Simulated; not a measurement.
# BF₂H₂N (SMILES NB(F)F): the energy over two coordinates, part 2 of 4

Gaussian basis. Earlier steps stand in the parts before.

### 12 B2–N1–H6 = 110.4°, H5–N1–B2–F3 = -140.0°

Contents of ccsdt-tzvpp/in.yaml:

```yaml
crystal:
  periodic: [false, false, false]
  atoms:
    - {symbol: N, position_ang: [-0.210679, 0.687583, -0.156839]}
    - {symbol: B, position_ang: [-0.084031, -0.654199, 0.191912]}
    - {symbol: F, position_ang: [-1.017941, -1.542032, -0.135611]}
    - {symbol: F, position_ang: [0.975188, -1.093970, 0.864491]}
    - {symbol: H, position_ang: [0.424955, 1.389545, -0.488703]}
    - {symbol: H, position_ang: [-1.159787, 0.991423, -0.039406]}
basis:
  gaussian: {orbitals: def2-TZVPP}
correlation: {method: ccsd_t}
```

The log of the run, shortened:

```text
Functional definition: HF
  name "HF"
  cite "Fock, Z. Phys. 61, 126 (1930) doi:10.1007/BF01340294"
  parent pbe
[...]
958 factors; integrals over basis functions are off by at most 1.4e-3 eV
[...]
mean field -7604.73683159 eV, -279.4689238850 hartree, gradient 1.9e-6 eV, S^2 0.000000; 0 other end points of the search recorded, 0 dependent functions left out
4 core orbitals not correlated: weight in the atoms' cores, before any rotation towards them, 1.000 or more for the frozen orbitals, at most 0.000 for the correlated occupied ones
reference -7604.73683159 eV, -279.4689238850 hartree; 12, 12 occupied and 136, 136 virtual orbitals, 958 factors
second order -21.83604446 eV of doubles, -0.00000000 eV of singles
cycle   1  -21.65445439 eV  change    1.8e-1 eV  update   8.6e-2
[...]
cycle   9  -22.12520524 eV  change   -2.0e-5 eV  update   2.4e-5
perturbative correction -0.68815447 eV, -0.0252892102 hartree
Total energy: -7627.55019129 eV, -280.3072993906 hartree
```

It took 44 s on 2 threads, shared host; peak memory 1.1 GiB.

### 13 B2–N1–H6 = 110.4°, H5–N1–B2–F3 = -110.0°

Contents of ccsdt-tzvpp/in.yaml:

```yaml
crystal:
  periodic: [false, false, false]
  atoms:
    - {symbol: N, position_ang: [-0.210679, 0.687583, -0.156839]}
    - {symbol: B, position_ang: [-0.084031, -0.654199, 0.191912]}
    - {symbol: F, position_ang: [-0.615381, -1.614098, -0.559066]}
    - {symbol: F, position_ang: [0.572633, -1.021903, 1.287947]}
    - {symbol: H, position_ang: [0.424955, 1.389545, -0.488703]}
    - {symbol: H, position_ang: [-1.159787, 0.991423, -0.039406]}
basis:
  gaussian: {orbitals: def2-TZVPP}
correlation: {method: ccsd_t}
```

The log of the run, shortened:

```text
[... 4 set-up lines as earlier in the session ...]
[...]
958 factors; integrals over basis functions are off by at most 1.1e-3 eV
[...]
mean field -7604.30398525 eV, -279.4530170756 hartree, gradient 1.7e-6 eV, S^2 0.000000; 0 other end points of the search recorded, 0 dependent functions left out
4 core orbitals not correlated: weight in the atoms' cores, before any rotation towards them, 1.000 or more for the frozen orbitals, at most 0.000 for the correlated occupied ones
reference -7604.30398525 eV, -279.4530170756 hartree; 12, 12 occupied and 136, 136 virtual orbitals, 958 factors
second order -21.82843270 eV of doubles, -0.00000000 eV of singles
cycle   1  -21.64487156 eV  change    1.8e-1 eV  update   8.6e-2
[...]
cycle  10  -22.11605071 eV  change   -1.8e-6 eV  update   1.0e-5
perturbative correction -0.68699832 eV, -0.0252467225 hartree
Total energy: -7627.10703428 eV, -280.2910136708 hartree
```

Run time: 45 s. Hardware: 2 threads, shared host; peak memory 1.1 GiB.

### 14 B2–N1–H6 = 110.4°, H5–N1–B2–F3 = -80.0°

Contents of ccsdt-tzvpp/in.yaml:

```yaml
crystal:
  periodic: [false, false, false]
  atoms:
    - {symbol: N, position_ang: [-0.210679, 0.687583, -0.156839]}
    - {symbol: B, position_ang: [-0.084031, -0.654199, 0.191912]}
    - {symbol: F, position_ang: [-0.053658, -1.606824, -0.735067]}
    - {symbol: F, position_ang: [0.010914, -1.029177, 1.463951]}
    - {symbol: H, position_ang: [0.424955, 1.389545, -0.488703]}
    - {symbol: H, position_ang: [-1.159787, 0.991423, -0.039406]}
basis:
  gaussian: {orbitals: def2-TZVPP}
correlation: {method: ccsd_t}
```

The log of the run, shortened:

```text
[... 4 set-up lines as earlier in the session ...]
[...]
958 factors; integrals over basis functions are off by at most 1.1e-3 eV
[...]
mean field -7604.21841554 eV, -279.4498724469 hartree, gradient 1.5e-6 eV, S^2 0.000000; 0 other end points of the search recorded, 0 dependent functions left out
4 core orbitals not correlated: weight in the atoms' cores, before any rotation towards them, 1.000 or more for the frozen orbitals, at most 0.000 for the correlated occupied ones
reference -7604.21841554 eV, -279.4498724469 hartree; 12, 12 occupied and 136, 136 virtual orbitals, 958 factors
second order -21.82498437 eV of doubles, -0.00000000 eV of singles
cycle   1  -21.64136420 eV  change    1.8e-1 eV  update   8.7e-2
[...]
cycle   9  -22.11230929 eV  change   -2.2e-5 eV  update   2.6e-5
perturbative correction -0.68641194 eV, -0.0252251736 hartree
Total energy: -7627.01713677 eV, -280.2877099986 hartree
```

Run time: 43 s. Hardware: 2 threads, shared host; peak memory 1.1 GiB.

### 15 B2–N1–H6 = 110.4°, H5–N1–B2–F3 = -50.0°

Contents of ccsdt-tzvpp/in.yaml:

```yaml
crystal:
  periodic: [false, false, false]
  atoms:
    - {symbol: N, position_ang: [-0.210679, 0.687583, -0.156839]}
    - {symbol: B, position_ang: [-0.084031, -0.654199, 0.191912]}
    - {symbol: F, position_ang: [0.516715, -1.522158, -0.616455]}
    - {symbol: F, position_ang: [-0.559458, -1.113841, 1.345343]}
    - {symbol: H, position_ang: [0.424955, 1.389545, -0.488703]}
    - {symbol: H, position_ang: [-1.159787, 0.991423, -0.039406]}
basis:
  gaussian: {orbitals: def2-TZVPP}
correlation: {method: ccsd_t}
```

The log of the run, shortened:

```text
[... 4 set-up lines as earlier in the session ...]
[...]
958 factors; integrals over basis functions are off by at most 1.1e-3 eV
[...]
mean field -7604.58295156 eV, -279.4632688985 hartree, gradient 2.0e-6 eV, S^2 0.000000; 0 other end points of the search recorded, 0 dependent functions left out
4 core orbitals not correlated: weight in the atoms' cores, before any rotation towards them, 1.000 or more for the frozen orbitals, at most 0.000 for the correlated occupied ones
reference -7604.58295156 eV, -279.4632688985 hartree; 12, 12 occupied and 136, 136 virtual orbitals, 958 factors
second order -21.83504076 eV of doubles, -0.00000000 eV of singles
cycle   1  -21.65244589 eV  change    1.8e-1 eV  update   8.6e-2
[...]
cycle  10  -22.12360752 eV  change   -5.0e-6 eV  update   8.0e-6
perturbative correction -0.68806533 eV, -0.0252859343 hartree
Total energy: -7627.39462441 eV, -280.3015824131 hartree
```

Run time: 45 s. Hardware: 2 threads, shared host; peak memory 1.1 GiB.

### 16 B2–N1–H6 = 110.4°, H5–N1–B2–F3 = -20.0°

Contents of ccsdt-tzvpp/in.yaml:

```yaml
crystal:
  periodic: [false, false, false]
  atoms:
    - {symbol: N, position_ang: [-0.210679, 0.687583, -0.156839]}
    - {symbol: B, position_ang: [-0.084031, -0.654199, 0.191912]}
    - {symbol: F, position_ang: [0.942906, -1.382788, -0.235013]}
    - {symbol: F, position_ang: [-0.985650, -1.253210, 0.963905]}
    - {symbol: H, position_ang: [0.424955, 1.389545, -0.488703]}
    - {symbol: H, position_ang: [-1.159787, 0.991423, -0.039406]}
basis:
  gaussian: {orbitals: def2-TZVPP}
correlation: {method: ccsd_t}
```

The log of the run, shortened:

```text
[... 4 set-up lines as earlier in the session ...]
[...]
959 factors; integrals over basis functions are off by at most 1.0e-3 eV
[...]
mean field -7604.98781256 eV, -279.4781472657 hartree, gradient 3.5e-6 eV, S^2 0.000000; 0 other end points of the search recorded, 0 dependent functions left out
4 core orbitals not correlated: weight in the atoms' cores, before any rotation towards them, 1.000 or more for the frozen orbitals, at most 0.000 for the correlated occupied ones
reference -7604.98781256 eV, -279.4781472657 hartree; 12, 12 occupied and 136, 136 virtual orbitals, 959 factors
second order -21.83425171 eV of doubles, -0.00000000 eV of singles
cycle   1  -21.65494301 eV  change    1.8e-1 eV  update   8.5e-2
[...]
cycle   9  -22.12458973 eV  change   -5.4e-6 eV  update   1.7e-5
perturbative correction -0.68760276 eV, -0.0252689353 hartree
Total energy: -7627.80000505 eV, -280.3164798769 hartree
```

Wall time 44 s (2 threads, shared host); peak memory 1.1 GiB.

### 17 B2–N1–H6 = 116.4°, H5–N1–B2–F3 = -170.0°

Contents of ccsdt-tzvpp/in.yaml:

```yaml
crystal:
  periodic: [false, false, false]
  atoms:
    - {symbol: N, position_ang: [-0.210679, 0.687583, -0.156839]}
    - {symbol: B, position_ang: [0.057199, -0.641699, 0.158275]}
    - {symbol: F, position_ang: [-0.925739, -1.503851, 0.399590]}
    - {symbol: F, position_ang: [1.305180, -1.094783, 0.228737]}
    - {symbol: H, position_ang: [0.424955, 1.389545, -0.488703]}
    - {symbol: H, position_ang: [-1.159787, 0.991423, -0.039406]}
basis:
  gaussian: {orbitals: def2-TZVPP}
correlation: {method: ccsd_t}
```

The log of the run, shortened:

```text
[... 4 set-up lines as earlier in the session ...]
[...]
959 factors; integrals over basis functions are off by at most 1.3e-3 eV
[...]
mean field -7605.14523357 eV, -279.4839323811 hartree, gradient 3.1e-6 eV, S^2 0.000000; 0 other end points of the search recorded, 0 dependent functions left out
4 core orbitals not correlated: weight in the atoms' cores, before any rotation towards them, 1.000 or more for the frozen orbitals, at most 0.000 for the correlated occupied ones
reference -7605.14523357 eV, -279.4839323811 hartree; 12, 12 occupied and 136, 136 virtual orbitals, 959 factors
second order -21.82208588 eV of doubles, -0.00000000 eV of singles
cycle   1  -21.64597170 eV  change    1.8e-1 eV  update   8.5e-2
[...]
cycle   9  -22.11473055 eV  change   -1.0e-6 eV  update   1.4e-5
perturbative correction -0.68603147 eV, -0.0252111917 hartree
Total energy: -7627.94599560 eV, -280.3218449307 hartree
```

It took 43 s on 2 threads, shared host; peak memory 1.1 GiB.

### 18 B2–N1–H6 = 116.4°, H5–N1–B2–F3 = -140.0°

Contents of ccsdt-tzvpp/in.yaml:

```yaml
crystal:
  periodic: [false, false, false]
  atoms:
    - {symbol: N, position_ang: [-0.210679, 0.687583, -0.156839]}
    - {symbol: B, position_ang: [0.057199, -0.641699, 0.158275]}
    - {symbol: F, position_ang: [-0.793930, -1.610910, -0.164083]}
    - {symbol: F, position_ang: [1.173375, -0.987723, 0.792407]}
    - {symbol: H, position_ang: [0.424955, 1.389545, -0.488703]}
    - {symbol: H, position_ang: [-1.159787, 0.991423, -0.039406]}
basis:
  gaussian: {orbitals: def2-TZVPP}
correlation: {method: ccsd_t}
```

The log of the run, shortened:

```text
[... 4 set-up lines as earlier in the session ...]
[...]
958 factors; integrals over basis functions are off by at most 1.1e-3 eV
[...]
mean field -7604.81831603 eV, -279.4719183833 hartree, gradient 2.0e-6 eV, S^2 0.000000; 0 other end points of the search recorded, 0 dependent functions left out
4 core orbitals not correlated: weight in the atoms' cores, before any rotation towards them, 1.000 or more for the frozen orbitals, at most 0.000 for the correlated occupied ones
reference -7604.81831603 eV, -279.4719183833 hartree; 12, 12 occupied and 136, 136 virtual orbitals, 958 factors
second order -21.82630866 eV of doubles, -0.00000000 eV of singles
cycle   1  -21.64684225 eV  change    1.8e-1 eV  update   8.6e-2
[...]
cycle   9  -22.11721454 eV  change   -2.0e-5 eV  update   2.4e-5
perturbative correction -0.68702102 eV, -0.0252475568 hartree
Total energy: -7627.62255160 eV, -280.3099585829 hartree
```

It took 44 s on 2 threads, shared host; peak memory 1.1 GiB.

### 19 B2–N1–H6 = 116.4°, H5–N1–B2–F3 = -110.0°

Contents of ccsdt-tzvpp/in.yaml:

```yaml
crystal:
  periodic: [false, false, false]
  atoms:
    - {symbol: N, position_ang: [-0.210679, 0.687583, -0.156839]}
    - {symbol: B, position_ang: [0.057199, -0.641699, 0.158275]}
    - {symbol: F, position_ang: [-0.398552, -1.634477, -0.599609]}
    - {symbol: F, position_ang: [0.778002, -0.964155, 1.227934]}
    - {symbol: H, position_ang: [0.424955, 1.389545, -0.488703]}
    - {symbol: H, position_ang: [-1.159787, 0.991423, -0.039406]}
basis:
  gaussian: {orbitals: def2-TZVPP}
correlation: {method: ccsd_t}
```

The log of the run, shortened:

```text
[... 4 set-up lines as earlier in the session ...]
[...]
957 factors; integrals over basis functions are off by at most 1.1e-3 eV
[...]
mean field -7604.37691161 eV, -279.4556970697 hartree, gradient 1.8e-6 eV, S^2 0.000000; 0 other end points of the search recorded, 0 dependent functions left out
4 core orbitals not correlated: weight in the atoms' cores, before any rotation towards them, 1.000 or more for the frozen orbitals, at most 0.000 for the correlated occupied ones
reference -7604.37691161 eV, -279.4556970697 hartree; 12, 12 occupied and 136, 136 virtual orbitals, 957 factors
second order -21.82013223 eV of doubles, -0.00000000 eV of singles
cycle   1  -21.63825712 eV  change    1.8e-1 eV  update   8.6e-2
[...]
cycle  10  -22.10923084 eV  change   -1.5e-6 eV  update   1.0e-5
perturbative correction -0.68600850 eV, -0.0252103475 hartree
Total energy: -7627.17215094 eV, -280.2934066643 hartree
```

Run time: 44 s. Hardware: 2 threads, shared host; peak memory 1.1 GiB.

### 20 B2–N1–H6 = 116.4°, H5–N1–B2–F3 = -80.0°

Contents of ccsdt-tzvpp/in.yaml:

```yaml
crystal:
  periodic: [false, false, false]
  atoms:
    - {symbol: N, position_ang: [-0.210679, 0.687583, -0.156839]}
    - {symbol: B, position_ang: [0.057199, -0.641699, 0.158275]}
    - {symbol: F, position_ang: [0.154453, -1.568237, -0.790290]}
    - {symbol: F, position_ang: [0.225000, -1.030394, 1.418618]}
    - {symbol: H, position_ang: [0.424955, 1.389545, -0.488703]}
    - {symbol: H, position_ang: [-1.159787, 0.991423, -0.039406]}
basis:
  gaussian: {orbitals: def2-TZVPP}
correlation: {method: ccsd_t}
```

The log of the run, shortened:

```text
[... 4 set-up lines as earlier in the session ...]
[...]
957 factors; integrals over basis functions are off by at most 1.0e-3 eV
[...]
mean field -7604.28940967 eV, -279.4524814329 hartree, gradient 1.5e-6 eV, S^2 0.000000; 0 other end points of the search recorded, 0 dependent functions left out
4 core orbitals not correlated: weight in the atoms' cores, before any rotation towards them, 1.000 or more for the frozen orbitals, at most 0.000 for the correlated occupied ones
reference -7604.28940967 eV, -279.4524814329 hartree; 12, 12 occupied and 136, 136 virtual orbitals, 957 factors
second order -21.81692456 eV of doubles, -0.00000000 eV of singles
cycle   1  -21.63489696 eV  change    1.8e-1 eV  update   8.7e-2
[...]
cycle   9  -22.10567107 eV  change   -2.3e-5 eV  update   2.7e-5
perturbative correction -0.68544624 eV, -0.0251896847 hartree
Total energy: -7627.08052698 eV, -280.2900395457 hartree
```

It took 42 s on 2 threads, shared host; peak memory 1.1 GiB.

### 21 B2–N1–H6 = 116.4°, H5–N1–B2–F3 = -50.0°

Contents of ccsdt-tzvpp/in.yaml:

```yaml
crystal:
  periodic: [false, false, false]
  atoms:
    - {symbol: N, position_ang: [-0.210679, 0.687583, -0.156839]}
    - {symbol: B, position_ang: [0.057199, -0.641699, 0.158275]}
    - {symbol: F, position_ang: [0.716909, -1.429939, -0.685033]}
    - {symbol: F, position_ang: [-0.337454, -1.168691, 1.313365]}
    - {symbol: H, position_ang: [0.424955, 1.389545, -0.488703]}
    - {symbol: H, position_ang: [-1.159787, 0.991423, -0.039406]}
basis:
  gaussian: {orbitals: def2-TZVPP}
correlation: {method: ccsd_t}
```

The log of the run, shortened:

```text
[... 4 set-up lines as earlier in the session ...]
[...]
957 factors; integrals over basis functions are off by at most 1.0e-3 eV
[...]
mean field -7604.66148747 eV, -279.4661550400 hartree, gradient 2.0e-6 eV, S^2 0.000000; 0 other end points of the search recorded, 0 dependent functions left out
4 core orbitals not correlated: weight in the atoms' cores, before any rotation towards them, 1.000 or more for the frozen orbitals, at most 0.000 for the correlated occupied ones
reference -7604.66148747 eV, -279.4661550400 hartree; 12, 12 occupied and 136, 136 virtual orbitals, 957 factors
second order -21.82584428 eV of doubles, -0.00000000 eV of singles
cycle   1  -21.64522329 eV  change    1.8e-1 eV  update   8.6e-2
[...]
cycle  10  -22.11606616 eV  change   -5.0e-6 eV  update   8.0e-6
perturbative correction -0.68698661 eV, -0.0252462922 hartree
Total energy: -7627.46454024 eV, -280.3041517728 hartree
```

It took 45 s on 2 threads, shared host; peak memory 1.1 GiB.

### 22 B2–N1–H6 = 116.4°, H5–N1–B2–F3 = -20.0°

Contents of ccsdt-tzvpp/in.yaml:

```yaml
crystal:
  periodic: [false, false, false]
  atoms:
    - {symbol: N, position_ang: [-0.210679, 0.687583, -0.156839]}
    - {symbol: B, position_ang: [0.057199, -0.641699, 0.158275]}
    - {symbol: F, position_ang: [1.138105, -1.256639, -0.312042]}
    - {symbol: F, position_ang: [-0.758651, -1.341990, 0.940378]}
    - {symbol: H, position_ang: [0.424955, 1.389545, -0.488703]}
    - {symbol: H, position_ang: [-1.159787, 0.991423, -0.039406]}
basis:
  gaussian: {orbitals: def2-TZVPP}
correlation: {method: ccsd_t}
```

The log of the run, shortened:

```text
[... 4 set-up lines as earlier in the session ...]
[...]
959 factors; integrals over basis functions are off by at most 1.0e-3 eV
[...]
mean field -7605.07353154 eV, -279.4812973802 hartree, gradient 2.7e-6 eV, S^2 0.000000; 0 other end points of the search recorded, 0 dependent functions left out
4 core orbitals not correlated: weight in the atoms' cores, before any rotation towards them, 1.000 or more for the frozen orbitals, at most 0.000 for the correlated occupied ones
reference -7605.07353154 eV, -279.4812973802 hartree; 12, 12 occupied and 136, 136 virtual orbitals, 959 factors
second order -21.82357560 eV of doubles, -0.00000000 eV of singles
cycle   1  -21.64662240 eV  change    1.8e-1 eV  update   8.5e-2
[...]
cycle   9  -22.11579978 eV  change   -5.5e-6 eV  update   1.7e-5
perturbative correction -0.68637170 eV, -0.0252236948 hartree
Total energy: -7627.87570303 eV, -280.3192617264 hartree
```

Wall time 44 s (2 threads, shared host); peak memory 1.1 GiB.

### 23 B2–N1–H6 = 122.4°, H5–N1–B2–F3 = -170.0°

Contents of ccsdt-tzvpp/in.yaml:

```yaml
crystal:
  periodic: [false, false, false]
  atoms:
    - {symbol: N, position_ang: [-0.210679, 0.687583, -0.156839]}
    - {symbol: B, position_ang: [0.195495, -0.614635, 0.121185]}
    - {symbol: F, position_ang: [-0.690608, -1.574333, 0.369193]}
    - {symbol: F, position_ang: [1.483473, -0.943395, 0.148258]}
    - {symbol: H, position_ang: [0.424955, 1.389545, -0.488703]}
    - {symbol: H, position_ang: [-1.159787, 0.991423, -0.039406]}
basis:
  gaussian: {orbitals: def2-TZVPP}
correlation: {method: ccsd_t}
```

The log of the run, shortened:

```text
[... 4 set-up lines as earlier in the session ...]
[...]
958 factors; integrals over basis functions are off by at most 1.3e-3 eV
[...]
mean field -7605.17412049 eV, -279.4849939557 hartree, gradient 3.1e-6 eV, S^2 0.000000; 0 other end points of the search recorded, 0 dependent functions left out
4 core orbitals not correlated: weight in the atoms' cores, before any rotation towards them, 1.000 or more for the frozen orbitals, at most 0.000 for the correlated occupied ones
reference -7605.17412049 eV, -279.4849939557 hartree; 12, 12 occupied and 136, 136 virtual orbitals, 958 factors
second order -21.81844221 eV of doubles, -0.00000000 eV of singles
cycle   1  -21.64311979 eV  change    1.8e-1 eV  update   8.5e-2
[...]
cycle   9  -22.11171555 eV  change   -1.1e-6 eV  update   1.4e-5
perturbative correction -0.68561595 eV, -0.0251959214 hartree
Total energy: -7627.97145198 eV, -280.3227804356 hartree
```

Wall time 44 s (2 threads, shared host); peak memory 1.1 GiB.

### 24 B2–N1–H6 = 122.4°, H5–N1–B2–F3 = -140.0°

Contents of ccsdt-tzvpp/in.yaml:

```yaml
crystal:
  periodic: [false, false, false]
  atoms:
    - {symbol: N, position_ang: [-0.210679, 0.687583, -0.156839]}
    - {symbol: B, position_ang: [0.195495, -0.614635, 0.121185]}
    - {symbol: F, position_ang: [-0.565135, -1.656729, -0.200043]}
    - {symbol: F, position_ang: [1.358005, -0.860998, 0.717491]}
    - {symbol: H, position_ang: [0.424955, 1.389545, -0.488703]}
    - {symbol: H, position_ang: [-1.159787, 0.991423, -0.039406]}
basis:
  gaussian: {orbitals: def2-TZVPP}
correlation: {method: ccsd_t}
```

The log of the run, shortened:

```text
[... 4 set-up lines as earlier in the session ...]
[...]
958 factors; integrals over basis functions are off by at most 1.1e-3 eV
[...]
mean field -7604.84547046 eV, -279.4729162899 hartree, gradient 2.0e-6 eV, S^2 0.000000; 0 other end points of the search recorded, 0 dependent functions left out
4 core orbitals not correlated: weight in the atoms' cores, before any rotation towards them, 1.000 or more for the frozen orbitals, at most 0.000 for the correlated occupied ones
reference -7604.84547046 eV, -279.4729162899 hartree; 12, 12 occupied and 136, 136 virtual orbitals, 958 factors
second order -21.82306520 eV of doubles, -0.00000000 eV of singles
cycle   1  -21.64429826 eV  change    1.8e-1 eV  update   8.6e-2
[...]
cycle   9  -22.11454602 eV  change   -2.0e-5 eV  update   2.4e-5
perturbative correction -0.68664599 eV, -0.0252337746 hartree
Total energy: -7627.64666246 eV, -280.3108446410 hartree
```

Run time: 43 s. Hardware: 2 threads, shared host; peak memory 1.1 GiB.

### 25 B2–N1–H6 = 122.4°, H5–N1–B2–F3 = -110.0°

Contents of ccsdt-tzvpp/in.yaml:

```yaml
crystal:
  periodic: [false, false, false]
  atoms:
    - {symbol: N, position_ang: [-0.210679, 0.687583, -0.156839]}
    - {symbol: B, position_ang: [0.195495, -0.614635, 0.121185]}
    - {symbol: F, position_ang: [-0.182011, -1.632516, -0.646352]}
    - {symbol: F, position_ang: [0.974884, -0.885210, 1.163800]}
    - {symbol: H, position_ang: [0.424955, 1.389545, -0.488703]}
    - {symbol: H, position_ang: [-1.159787, 0.991423, -0.039406]}
basis:
  gaussian: {orbitals: def2-TZVPP}
correlation: {method: ccsd_t}
```

The log of the run, shortened:

```text
[... 4 set-up lines as earlier in the session ...]
[...]
957 factors; integrals over basis functions are off by at most 1.1e-3 eV
[...]
mean field -7604.40128261 eV, -279.4565926874 hartree, gradient 1.8e-6 eV, S^2 0.000000; 0 other end points of the search recorded, 0 dependent functions left out
4 core orbitals not correlated: weight in the atoms' cores, before any rotation towards them, 1.000 or more for the frozen orbitals, at most 0.000 for the correlated occupied ones
reference -7604.40128261 eV, -279.4565926874 hartree; 12, 12 occupied and 136, 136 virtual orbitals, 957 factors
second order -21.81734547 eV of doubles, -0.00000000 eV of singles
cycle   1  -21.63603460 eV  change    1.8e-1 eV  update   8.6e-2
[...]
cycle  10  -22.10693902 eV  change   -1.4e-6 eV  update   1.0e-5
perturbative correction -0.68567747 eV, -0.0251981821 hartree
Total energy: -7627.19389909 eV, -280.2942058938 hartree
```

It took 44 s on 2 threads, shared host; peak memory 1.1 GiB.

(Continued in part 3 of 4.)
